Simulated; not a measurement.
# AlAs (triplet): correlated methods under varied settings, part 2 of 2

Gaussian basis; the settings change from run to run. The steps go on from the part before.

## (9) CCSDT(Q) on ROHF/STO-3G

File in.yaml:

```yaml
crystal:
  periodic: [false, false, false]
  atoms:
    - {symbol: Al, position_ang: [0.000000, 0.000000, 0.000000]}
    - {symbol: As, position_ang: [0.000000, 0.000000, 2.162000]}
basis:
  gaussian: {orbitals: STO-3G}
magnetization: {spin_polarized: false, initial_magnetization: 2}
correlation: {method: ccsdt_q, electrons: outside_noble_gas, diis_vectors: 2}
output: {forces: true}
```

Started as:

```console
> dft run in.yaml --threads 1 --pin off --events-out ev --progress --plain --max-ram 2393MiB
```

Output:

```text
Functional definition: HF
  name "HF"
  cite "Fock, Z. Phys. 61, 126 (1930) doi:10.1007/BF01340294"
  parent pbe
  exchange = exact_x
  correlation = 0
358 factors; integrals over basis functions are off by at most 3.4e-8 eV
mean field evaluation 1: about -66616.9479 eV, gradient 1.4e1 eV
mean field evaluation 2: about -66616.9515 eV, gradient 1.4e1 eV
mean field evaluation 4: about -66618.7751 eV, gradient 8.4e-1 eV
mean field evaluation 8: about -66618.8050 eV, gradient 8.6e-3 eV
mean field evaluation 16: about -66619.1535 eV, gradient 3.7e-2 eV
mean field evaluation 32: about -66618.8050 eV, gradient 6.3e-5 eV
mean field evaluation 64: about -66616.5530 eV, gradient 4.1e0 eV
mean field evaluation 96: about -66613.6496 eV, gradient 1.2e1 eV
mean field evaluation 128: about -66618.8050 eV, gradient 5.3e-4 eV
mean field evaluation 160: about -66613.7345 eV, gradient 9.1e-3 eV
mean field evaluation 192: about -66618.8050 eV, gradient 9.3e-3 eV
mean field evaluation 224: about -66607.8384 eV, gradient 7.5e0 eV
mean field evaluation 256: about -66607.7836 eV, gradient 1.8e-1 eV
mean field -66619.15300118 eV, -2448.2087167097 hartree, gradient 2.3e-6 eV, S^2 2.000000; 12 other end points of the search recorded, 0 dependent functions left out
mean field evaluation 288: about -66619.0844 eV, gradient 1.0e0 eV
mean field evaluation 320: about -66618.9429 eV, gradient 8.1e-4 eV
determinant -66619.15300118 eV, -2448.2087167097 hartree, with singles and doubles -66620.28749849 eV, -2448.2504087169 hartree
determinant -66618.80497424 eV, -2448.1959269553 hartree, with singles and doubles -66620.41905817 eV, -2448.2552434459 hartree
determinant -66614.53202016 eV, -2448.0388987893 hartree, with singles and doubles -66616.78138286 eV, -2448.1215613437 hartree
determinant -66619.15300118 eV, -2448.2087167097 hartree, with singles and doubles -66620.28748006 eV, -2448.2504080394 hartree
determinant -66618.80497424 eV, -2448.1959269553 hartree, with singles and doubles -66620.41732735 eV, -2448.2551798393 hartree
19 core orbitals not correlated: weight in the atoms' cores, before any rotation towards them, 0.996 or more for the frozen orbitals, at most 0.001 for the correlated occupied ones
reference -66618.80497424 eV, -2448.1959269553 hartree; 5, 3 occupied and 3, 5 virtual orbitals, 358 factors
second order -1.06389042 eV of doubles, -0.07333084 eV of singles
cycle   1  -1.35102839 eV  change   -2.1e-1 eV  update   9.5e-2
cycle   2  -1.53560573 eV  change   -1.8e-1 eV  update   5.0e-2
cycle   3  -1.67955230 eV  change   -1.4e-1 eV  update   3.4e-2
cycle   4  -1.70681178 eV  change   -2.7e-2 eV  update   1.5e-2
cycle   5  -1.71884683 eV  change   -1.2e-2 eV  update   9.5e-3
cycle   6  -1.72361476 eV  change   -4.8e-3 eV  update   4.2e-3
cycle   7  -1.72193081 eV  change    1.7e-3 eV  update   2.6e-3
cycle   8  -1.72239823 eV  change   -4.7e-4 eV  update   1.7e-3
cycle   9  -1.72181322 eV  change    5.9e-4 eV  update   1.0e-3
cycle  10  -1.72151422 eV  change    3.0e-4 eV  update   7.2e-4
cycle  11  -1.72096969 eV  change    5.4e-4 eV  update   3.5e-4
cycle  12  -1.72097009 eV  change   -4.0e-7 eV  update   2.3e-4
cycle  13  -1.72089527 eV  change    7.5e-5 eV  update   1.4e-4
cycle  14  -1.72093846 eV  change   -4.3e-5 eV  update   9.1e-5
cycle  15  -1.72091774 eV  change    2.1e-5 eV  update   6.3e-5
cycle  16  -1.72096065 eV  change   -4.3e-5 eV  update   4.1e-5
cycle  17  -1.72095278 eV  change    7.9e-6 eV  update   2.8e-5
cycle  18  -1.72095084 eV  change    1.9e-6 eV  update   1.9e-5
cycle  19  -1.72093592 eV  change    1.5e-5 eV  update   1.2e-5
cycle  20  -1.72093875 eV  change   -2.8e-6 eV  update   7.6e-6
cycle  21  -1.72093195 eV  change    6.8e-6 eV  update   5.6e-6
cycle  22  -1.72093030 eV  change    1.6e-6 eV  update   4.1e-6
cycle  23  -1.72092786 eV  change    2.4e-6 eV  update   3.2e-6
cycle  24  -1.72092851 eV  change   -6.5e-7 eV  update   2.2e-6
cycle  25  -1.72092677 eV  change    1.7e-6 eV  update   1.4e-6
cycle  26  -1.72092710 eV  change   -3.3e-7 eV  update   9.2e-7
cycle  27  -1.72092701 eV  change    9.0e-8 eV  update   6.7e-7
perturbative correction 0.00140134 eV, 0.0000514983 hartree
the calculation of the forces begins
Total energy: -66620.52449991 eV, -2448.2591183583 hartree
Atom 0 at     0.000000     0.000000     0.000000 Å, force     0.000000     0.000000    -0.800398 eV/Å
Atom 1 at     0.000000     0.000000     2.162000 Å, force     0.000000     0.000000     0.800398 eV/Å
Dipole moment:     0.000000    -0.000000    -0.738729 e Å
```

Wall time 6.5 s (1 thread of Arm Neoverse V2, shared host).

From the report: correlation -1.7195 eV; T1 0.044; largest double amplitude 0.11.

## (10) CCSD(T)/6-31G

File in.yaml:

```yaml
crystal:
  periodic: [false, false, false]
  atoms:
    - {symbol: Al, position_ang: [0.000000, 0.000000, 0.000000]}
    - {symbol: As, position_ang: [0.000000, 0.000000, 2.162000]}
basis:
  gaussian: {orbitals: 6-31G}
magnetization: {spin_polarized: false, initial_magnetization: 2}
hamiltonian: {xc: {name: PBE}}
correlation: {method: ccsd_t, electrons: valence}
output: {forces: true}
```

Same command.

Output:

```text
Functional definition: PBE
  name "PBE"
  cite "Perdew, Burke & Ernzerhof, Phys. Rev. Lett. 77, 3865 (1996) doi:10.1103/PhysRevLett.77.3865"
  parent pbe
  parameter kappa = 0.804
  parameter beta = 0.06672455060314922
  exchange = pbe_x(kappa = kappa, mu = beta*pi^2/3)
  correlation = pbe_c(beta = beta)
388 factors; integrals over basis functions are off by at most 3.3e-4 eV
mean field evaluation 1: about -67411.3486 eV, gradient 1.6e1 eV
mean field evaluation 2: about -67411.3492 eV, gradient 1.6e1 eV
mean field evaluation 4: about -67412.9579 eV, gradient 3.5e0 eV
mean field evaluation 8: about -67413.0175 eV, gradient 1.7e0 eV
mean field evaluation 16: about -67413.0350 eV, gradient 6.1e-5 eV
mean field evaluation 32: about -67412.2105 eV, gradient 6.7e-1 eV
mean field evaluation 64: about -67413.0230 eV, gradient 1.1e0 eV
mean field evaluation 96: about -67394.9909 eV, gradient 2.4e1 eV
mean field -67413.03496460 eV, -2477.3833407529 hartree, gradient 1.3e-6 eV, S^2 2.000000; 10 other end points of the search recorded, 0 dependent functions left out
mean field evaluation 128: about -67367.1844 eV, gradient 4.5e-1 eV
mean field evaluation 160: about -67367.2045 eV, gradient 1.5e-1 eV
mean field evaluation 192: about -67367.0853 eV, gradient 7.2e-1 eV
14 core orbitals not correlated: weight in the atoms' cores, before any rotation towards them, 1.000 or more for the frozen orbitals, at most 0.000 for the correlated occupied ones
reference -67366.67930673 eV, -2475.6798017472 hartree; 10, 8 occupied and 18, 20 virtual orbitals, 388 factors
second order -6.17492476 eV of doubles, -0.27598893 eV of singles
cycle   1  -6.06147795 eV  change    3.8e-1 eV  update   9.8e-2
cycle   2  -6.25912421 eV  change   -2.0e-1 eV  update   3.1e-2
cycle   3  -6.31454934 eV  change   -5.5e-2 eV  update   1.8e-2
cycle   4  -6.30581670 eV  change    8.7e-3 eV  update   6.8e-3
cycle   5  -6.31477425 eV  change   -9.0e-3 eV  update   3.3e-3
cycle   6  -6.31401529 eV  change    7.6e-4 eV  update   1.7e-3
cycle   7  -6.31385993 eV  change    1.6e-4 eV  update   6.9e-4
cycle   8  -6.31437862 eV  change   -5.2e-4 eV  update   2.6e-4
cycle   9  -6.31429284 eV  change    8.6e-5 eV  update   1.1e-4
cycle  10  -6.31430136 eV  change   -8.5e-6 eV  update   5.6e-5
cycle  11  -6.31428941 eV  change    1.2e-5 eV  update   3.1e-5
cycle  12  -6.31427995 eV  change    9.5e-6 eV  update   1.3e-5
cycle  13  -6.31428096 eV  change   -1.0e-6 eV  update   6.2e-6
cycle  14  -6.31427612 eV  change    4.8e-6 eV  update   2.9e-6
cycle  15  -6.31427759 eV  change   -1.5e-6 eV  update   1.7e-6
cycle  16  -6.31427790 eV  change   -3.2e-7 eV  update   7.7e-7
cycle  17  -6.31427792 eV  change   -2.2e-8 eV  update   3.2e-7
perturbative correction -0.15621791 eV, -0.0057409022 hartree
the calculation of the forces begins
Total energy: -67373.14980257 eV, -2475.9175880832 hartree
Atom 0 at     0.000000     0.000000     0.000000 Å, force     0.000000    -0.000000    -3.679369 eV/Å
Atom 1 at     0.000000     0.000000     2.162000 Å, force    -0.000000     0.000000     3.679369 eV/Å
Dipole moment:     0.000000    -0.000000    -0.382935 e Å
```

It took 9.5 s on 1 thread of Arm Neoverse V2, shared host.

From the report: correlation -6.4705 eV; T1 0.015; largest double amplitude 0.09. The orbitals are Kohn-Sham ones, so correlation energy and T1 don't compare with those on Hartree-Fock orbitals.

## (11) All runs side by side

Where basis and cores are those of an earlier UCCSDT(Q)/6-31G run (-67369.5954 eV), and the state is the same kind, the miss against it is given. † marks a result that the program doubts.

```csv
level,correlated,functions,energy (eV),from UCCSDT(Q) (meV),time
CISD/6-31G,outside noble gas,42,-67369.3765,218.9,0.72 s
CCSD(T) on ROHF/6-31G (beside a point charge),valence,42,-67373.5309,,7 s
BCCD on UHF/6-31G †,valence,42,-67373.1488,,3.6 s
CCSDT on ROHF/6-31G,outside noble gas,42,-67369.5888,6.6,8 s
HF/6-31G,,42,-67367.0749,2520.5,2 s
"MRCISD+Q(relaxed)(6,6)/cc-pVDZ",outside noble gas,45,-67380.8469,,7 s
"CASCI(4,5)/def2-SVP",,50,-67367.7739,,1.7 s
CCSDT(Q) on ROHF/STO-3G,outside noble gas,27,-66620.5245,,6.5 s
CCSD(T)/6-31G (on PBE orbitals),valence,42,-67373.1498,,9.5 s
```

## (12) Summary of results

This closing draws on all 2 parts.

```
quantity                                   value
    runs                                       9
quickest                      CISD/6-31G, 0.72 s
 slowest  CCSD(T)/6-31G (on PBE orbitals), 9.5 s
```

**Reading.** Total energies in different bases, with other cores or another treatment of relativity can't be set against each other. CCSD(T)/6-31G (on PBE orbitals) took 13 times as long as CISD/6-31G; the jobs differ in more than the method. Among the correlated runs with a miss given, it spans +7 to +219 meV. Hartree-Fock, CASSCF and CASCI lack dynamic correlation by design.
